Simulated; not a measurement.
# WSe3: one candidate of a structure search, part 3 of 3

Where does this trial cell of WSe3 go when cell and atoms are let free?

DFT PBE, scalar-relativistic, plane waves, PAW.

### Step 5. The same system, input altered

input.yaml

```yaml
crystal:
  lattice:
    - [2.6851354912, 0.0, 0.0]
    - [0.0, 2.6851354912, 0.0]
    - [0.0, 0.0, 13.193585584]
  atoms:
    - { symbol: W, position: [0.0, 0.0, 0.0] }
    - { symbol: Se, position: [0.0, 0.0, 0.1969228462] }
    - { symbol: Se, position: [0.0, 0.0, 0.5] }
    - { symbol: Se, position: [0.0, 0.0, 0.8030771538] }
basis:
  ecutwfc: 420
kpoints:
  mp_grid: { grid: [18, 18, 4] }
hamiltonian:
  xc: pbe
scf:
  occupations: { method: methfessel_paxton, width: 5.0 }
  max_iter: 50
output:
  forces: true
  eigenvalues: true
  stress: true
```

The run is started by

```bash
dft run input.yaml --threads 1 --pin off --max-ram 2048MiB --backend cpu --events-out ev --progress --plain --runs-dir out
```

The program printed, shortened:

```text
Warning: RAYON_NUM_THREADS=1 ignored (pool sized by the plan → 1); use --threads N
band count auto-derived: 76 (N_el = 62.0; filled up to band 31; 38 by the electrons, moments and atoms)
[...]
Pseudopotentials: kind: paw
Pseudopotential: W, paw, valence charge 14, recommended cutoff 420 eV (normal), W.paw
Pseudopotential: Se, paw, valence charge 16, recommended cutoff 420 eV (normal), Se.paw
Functional definition: PBE
[...]
Crystal: 4 atoms, lattice volume = 95.125 Å³
[...]
--- Forces (eV/Å), atoms counted from 1 ---
  atom   1  W      0.00000000    -0.00000000     0.00000000
  atom   2  Se     0.00000000     0.00000000     0.03973597
  atom   3  Se    -0.00000000    -0.00000000     0.00000000
  atom   4  Se    -0.00000000     0.00000000    -0.03973597
[...]
--- Stress (GPa, compression-positive) ---
       13.521761       0.000000       0.000000
        0.000000      13.521761      -0.000000
        0.000000      -0.000000      -0.722182
  P = ⅓ Tr σ = 8.7738 GPa (87.738 kbar)
--- Band table (eV; the first three rows and the last of 165) ---
[...]
```

Wall time 24 s (1 thread of Intel Xeon 6975P-C (Granite Rapids), shared host); peak memory 1 GiB.

### Step 6. A look at that input

This run ends as converged. Convergence says nothing about whether the input makes sense.

Look at the input: scf.occupations.method is methfessel_paxton; scf.occupations.width is 5.0. Occupations are smeared over electronvolts, wider than many features of the bands.

To undo it: set scf.occupations.method to gaussian and scf.occupations.width to 0.1.

```csv
run,ending,energy change,pressure (GPa),gap (eV),force (eV/Å),cycles,time
step 4,converged,0,0.0,0.00,0.00,-,90 s
altered,converged,+60.2 meV/atom (σ→0),8.8,0.00,0.04,7,24 s
```

Changing the smearing moves the energy by +60.2 meV/atom (σ→0 values), and the pressure goes from 0.0 to 8.8 GPa and the largest force goes from 0.00 to 0.04 eV/Å.

### Step 7. What came out

The summary covers parts 1 to 3. Changes of volume or cell count from the first structure of part 1.

| quantity | value |
| --- | --- |
| symmetry at the end (tolerance 0.05 Å) | space group P4/mmm (No. 123) |
| conventional cell | a = 2.685 Å, b = 2.685 Å, c = 13.194 Å, α = 90.00°, β = 90.00°, γ = 90.00° |
| volume | 23.78 Å³/atom |
| energy over the elements | +0.39 eV/atom |
| gap on the mesh | none (metal) |

What this shows: The space group P4/mmm (No. 123) is kept, and the volume per atom shrinks by 7.3 % from the first guess. The formation energy is positive, so the separate elements lie lower. No finished test with a distortion of lower symmetry is shown, so the end may be a saddle point. Spin-orbit coupling is left out for W. Layers here are held mostly by dispersion, which this level lacks, so their spacing and the stiffness across them are unreliable there. Other magnetic orders were not searched.
